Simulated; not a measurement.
# BeF (doublet): trial inputs and their diagnosis at distance F1–Be2 = 3.647 Å

4 inputs are run for BeF (doublet) as typed; the log has to tell whether the result can be used and what must change.

Method: the settings change from run to run; program: unnamed code, Gaussian basis.

21 further runs of the same task are left out: 10 for a known fault of the program, 9 that didn't finish, 2 set aside as unsound or not needed.

## (1) What is computed

The geometry derives from a PBE0/def2-TZVP stationary point (not a proven minimum). One bond is set to the value named and the two fragments are kept rigid.

2 atoms, charge 0, spin multiplicity 2.

Atoms are counted from 1 here; the program's logs count them from 0.

No contacts short enough for the rule that draws bonds.

As a file:

```
F     0.0000    0.0000    0.0000
Be    0.0000    0.0000    3.6470
```

## (2) Input 1

The input, in.yaml:

```yaml
crystal:
  periodic: [false, false, false]
  atoms:
    - {symbol: F, position_ang: [0.000000, 0.000000, 0.000000]}
    - {symbol: Be, position_ang: [0.000000, 0.000000, 3.647000]}
basis:
  gaussian: {orbitals: cc-pVTZ}
magnetization: {spin_polarized: false, initial_magnetization: 1}
correlation: {active_space: {window: {electrons: 3, orbitals: 3}, states: [{multiplicity: 2, weights: [1, 1]}], root: 5}}
scf: {lower_state_search: off}
```

The run is started by

```
dft run in.yaml --threads 1 --pin off --events-out ev --progress --plain --max-ram 2393MiB
```

Log:

```text
Error: the active space averages no state 5, counted from zero
```

Wall time 0.03 s (1 thread of Intel Xeon at 2.50GHz, shared host).

What is wrong: The run was refused. The root asked for lies beyond the states averaged. Fix: average more states or name a lower root.

## (3) Input 2

The input, in.yaml:

```yaml
crystal:
  periodic: [false, false, false]
  atoms:
    - {symbol: F, position_ang: [0.000000, 0.000000, 0.000000]}
    - {symbol: Be, position_ang: [0.000000, 0.000000, 6.891736]}
basis:
  gaussian: {orbitals: def2-mTZVP}
magnetization: {spin_polarized: true, initial_magnetization: 1}
correlation: {method: ccsdt, electrons: outside_noble_gas}
output: {forces: true}
```

Launched as before.

Log, shortened:

```text
Functional definition: HF
  name "HF"
  cite "Fock, Z. Phys. 61, 126 (1930) doi:10.1007/BF01340294"
  parent pbe
[...]
456 factors; integrals over basis functions are off by at most 4.0e-7 eV
[...]
mean field -3101.62961215 eV, -113.9827858863 hartree, gradient 2.8e-6 eV, S^2 0.863157; 25 other end points of the search recorded, 0 dependent functions left out
determinant -3101.62961215 eV, -113.9827858863 hartree, with singles and doubles -3107.07730836 eV, -114.1829850297 hartree
determinant -3101.62960241 eV, -113.9827855284 hartree, with singles and doubles -3107.07725465 eV, -114.1829830558 hartree
determinant -3101.62958710 eV, -113.9827849659 hartree, with singles and doubles -3107.07725337 eV, -114.1829830089 hartree
determinant -3101.62954908 eV, -113.9827835686 hartree, with singles and doubles -3107.07725154 eV, -114.1829829416 hartree
[...]
determinant -3101.62285865 eV, -113.9825377000 hartree, with singles and doubles -3107.07425711 eV, -114.1828728983 hartree
determinant -3101.62285865 eV, -113.9825377000 hartree, with singles and doubles -3107.07394114 eV, -114.1828612865 hartree
2 core orbitals not correlated: weight in the atoms' cores, before any rotation towards them, 1.000 or more for the frozen orbitals, at most 0.000 for the correlated occupied ones
reference -3101.62285866 eV, -113.9825377001 hartree; 5, 4 occupied and 23, 24 virtual orbitals, 456 factors
second order -4.58980359 eV of doubles, -0.00000000 eV of singles
cycle   1  -5.06657489 eV  change   -4.8e-1 eV  update   9.1e-2
[...]
cycle  14  -5.51371647 eV  change   -5.7e-7 eV  update   6.7e-7
[...]
Total energy: -3107.13657512 eV, -114.1851630429 hartree
Atom 0 at     0.000000     0.000000     0.000000 Å, force    -0.000000     0.000000     0.000114 eV/Å
Atom 1 at     0.000000     0.000000     6.891736 Å, force    -0.000000    -0.000000    -0.000114 eV/Å
Dipole moment:    -0.000000    -0.000000     0.001153 e Å
```

Wall time 58 s (1 thread of Intel Xeon at 2.50GHz, shared host); peak memory 0.35 GiB.

Diagnosis: The run converged, which proves nothing about the input. The coordinates are scaled by the bohr-ångström factor. The shortest distance is 6.89 Å, against 3.65 Å in the geometry of step 1. Its energy belongs to another geometry. Fix: restore the coordinates in ångström.

## (4) Input 3

The input, in.yaml:

```yaml
crystal:
  periodic: [false, false, false]
  atoms:
    - {symbol: F, position_ang: [0.000000, 0.000000, 0.000000]}
    - {symbol: Be, position_ang: [0.000000, 0.000000, 3.647000]}
basis:
  gaussian: {orbitals: aug-cc-pVDZ}
magnetization: {spin_polarized: false, initial_magnetization: 1}
correlation: {active_space: {window: {electrons: 3, orbitals: 3}, states: [{multiplicity: 2, weights: [0]}]}}
scf: {lower_state_search: light}
```

The command is unchanged.

Log:

```text
Error: set 0 asks for 1 states and needs as many positive weights; it has [0.0]
```

It took 0.03 s on 1 thread of Intel Xeon at 2.50GHz, shared host.

**Diagnosis.** The run was refused. The list of states asked for (weights, spin or count) can't be met. To mend it, mend what the message names.

## (5) Input 4

The input, in.yaml:

```yaml
crystal:
  periodic: [false, false, false]
  atoms:
    - {symbol: F, position_ang: [0.000000, 0.000000, 0.000000]}
    - {symbol: Be, position_ang: [0.000000, 0.000000, 3.647000]}
basis:
  gaussian: {orbitals: def2-SVPD}
magnetization: {spin_polarized: false, initial_magnetization: 1}
correlation: {active_space: {ras: {orbitals: [4, 1, 28], electrons: 29, max_holes: 2, max_particles: 2}, fixed_orbitals: true}}
```

Launched as before.

Log:

```text
Functional definition: HF
  name "HF"
  cite "Fock, Z. Phys. 61, 126 (1930) doi:10.1007/BF01340294"
  parent pbe
  exchange = exact_x
  correlation = 0
375 factors; integrals over basis functions are off by at most 3.2e-4 eV
mean field evaluation 1: about -3092.0099 eV, gradient 4.0e1 eV
mean field evaluation 2: about -3092.0100 eV, gradient 4.0e1 eV
mean field evaluation 4: about -3094.7389 eV, gradient 1.7e1 eV
mean field evaluation 8: about -3095.4778 eV, gradient 5.6e-1 eV
mean field evaluation 16: about -3095.4869 eV, gradient 1.4e-6 eV
mean field evaluation 32: about -3097.7193 eV, gradient 4.9e-3 eV
mean field evaluation 64: about -3097.7133 eV, gradient 6.7e-2 eV
mean field evaluation 96: about -3097.7193 eV, gradient 3.0e-6 eV
mean field -3097.71927178 eV, -113.8390835283 hartree, gradient 3.0e-6 eV, S^2 0.750000; 7 other end points of the search recorded, 0 dependent functions left out
reference -3097.71927178 eV, -113.8390835283 hartree; 7, 6 occupied and 28, 29 virtual orbitals, 375 factors
Error: 29 electrons in 33 orbitals form no window around the highest filled level of the reference
```

Run time: 1 s. Hardware: 1 thread of Intel Xeon at 2.50GHz, shared host.

Diagnosis: The run stopped with an error. The electron count of the restricted space is wrong. To mend it, count the correlated electrons again.

## (6) Summary

```tsv
input	level	ended	cause	time
1	CASSCF(3,3)/cc-pVTZ	refused	the root asked for lies beyond the states averaged	0.03 s
2	CCSDT on UHF/def2-mTZVP	converged	the coordinates are scaled by the bohr-ångström factor	58 s
3	CASSCF(3,3)/aug-cc-pVDZ	refused	the list of states asked for (weights, spin or count) can't be met	0.03 s
4	CISD/def2-SVPD	stopped by an error	the electron count of the restricted space is wrong	1 s
```

2 refused, 1 converged, 1 stopped by an error. The input that converges on a wrong geometry or spin is the dangerous one: no error points at it, so geometry and ⟨S²⟩ have to be checked.
